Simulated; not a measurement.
**BGeN (triplet): inputs that go wrong**

2 inputs are run for BGeN (triplet) as typed; the log has to tell whether the result can be used and what must change.

Method: the settings change from run to run; program: unnamed code, Gaussian basis.

19 further runs of the same task are left out: 9 that didn't finish, 10 set aside as unsound or not needed.

## (1) The system

The geometry is a PBE0/def2-TZVP stationary point (not a proven minimum) of the parent state, kept for this charge and spin. No spin-orbit coupling is included. 

3 atoms, charge 0, spin multiplicity 3.

Atoms are counted from 1 here; the program's logs count them from 0.

Bond lengths: B1–N2 1.363 Å, N2–Ge3 1.683 Å. Angles: B1–N2–Ge3 157.1°.

## (2) Try 1

The input, in.yaml:

```yaml
crystal:
  periodic: [false, false, false]
  atoms:
    - {symbol: B, position_ang: [0.000000, -0.166299, 1.432524]}
    - {symbol: N, position_ang: [0.000000, 0.193885, 0.118033]}
    - {symbol: Ge, position_ang: [0.000000, -0.027586, -1.550557]}
basis:
  gaussian: {orbitals: STO-3G}
magnetization: {spin_polarized: false, initial_magnetization: 2}
correlation: {active_space: {window: {electrons: 4, orbitals: 4}, states: [{multiplicity: 3, weights: [1, 1]}], root: 5}}
```

On the command line:

```console
> dft run in.yaml --threads 1 --pin off --events-out ev --progress --plain --max-ram 2393MiB
```

What it wrote:

```text
Error: the active space averages no state 5, counted from zero
```

Run time: 0.03 s. Hardware: 1 thread of Intel Xeon at 2.50GHz, shared host.

**Diagnosis.** The run was refused. The root asked for lies beyond the states averaged. Cure: average more states or name a lower root.

## (3) Try 2

The input, in.yaml:

```yaml
crystal:
  periodic: [false, false, false]
  atoms:
    - {symbol: B, position_ang: [0.000000, -0.166299, 1.432524]}
    - {symbol: N, position_ang: [0.000000, 0.193885, 0.118033]}
    - {symbol: Ge, position_ang: [0.000000, -0.027586, -1.550557]}
basis:
  gaussian: {orbitals: cc-pVDZ}
magnetization: {spin_polarized: false, initial_magnetization: 2}
correlation: {method: fic_mrcisd_q, electrons: valence, active_space: {window: {electrons: 28, orbitals: 14}}}
accuracy: high
```

Launched as before.

What it wrote:

```text
Functional definition: HF
  name "HF"
  cite "Fock, Z. Phys. 61, 126 (1930) doi:10.1007/BF01340294"
  parent pbe
  exchange = exact_x
  correlation = 0
1115 factors; integrals over basis functions are off by at most 4.4e-9 eV
mean field evaluation 1: about -58619.7911 eV, gradient 3.2e1 eV
mean field evaluation 2: about -58619.8421 eV, gradient 3.2e1 eV
mean field evaluation 4: about -58623.1896 eV, gradient 5.4e0 eV
mean field evaluation 8: about -58623.4913 eV, gradient 7.6e-1 eV
mean field evaluation 16: about -58623.4973 eV, gradient 1.3e-8 eV
mean field evaluation 32: about -58623.4392 eV, gradient 3.3e-6 eV
mean field evaluation 64: about -58621.4345 eV, gradient 2.1e-7 eV
mean field evaluation 96: about -58621.4800 eV, gradient 3.7e-1 eV
mean field evaluation 128: about -58623.4432 eV, gradient 1.7e0 eV
mean field evaluation 160: about -58623.4392 eV, gradient 6.2e-4 eV
mean field evaluation 192: about -58623.4392 eV, gradient 8.7e-3 eV
mean field evaluation 224: about -58623.4973 eV, gradient 6.2e-6 eV
mean field -58623.49733585 eV, -2154.3737906588 hartree, gradient 1.3e-8 eV, S^2 2.000000; 13 other end points of the search recorded, 0 dependent functions left out
reference -58623.49733585 eV, -2154.3737906588 hartree; 23, 21 occupied and 32, 34 virtual orbitals, 1115 factors
Error: 28 electrons in 14 orbitals form no window around the highest filled level of the reference
```

It took 22 s on 1 thread of Intel Xeon at 2.50GHz, shared host.

Diagnosis: The run stopped with an error. The active window can't be built from these electrons and orbitals. Fix: choose counts that fit the spin, the electrons and the basis.

## (4) Summary

```tsv
try	level	ended	cause	time
1	CASSCF(4,4)/STO-3G	refused	the root asked for lies beyond the states averaged	0.03 s
2	MRCISD+Q(28,14)/cc-pVDZ	stopped by an error	the active window can't be built from these electrons and orbitals	22 s
```

1 refused, 1 stopped by an error.
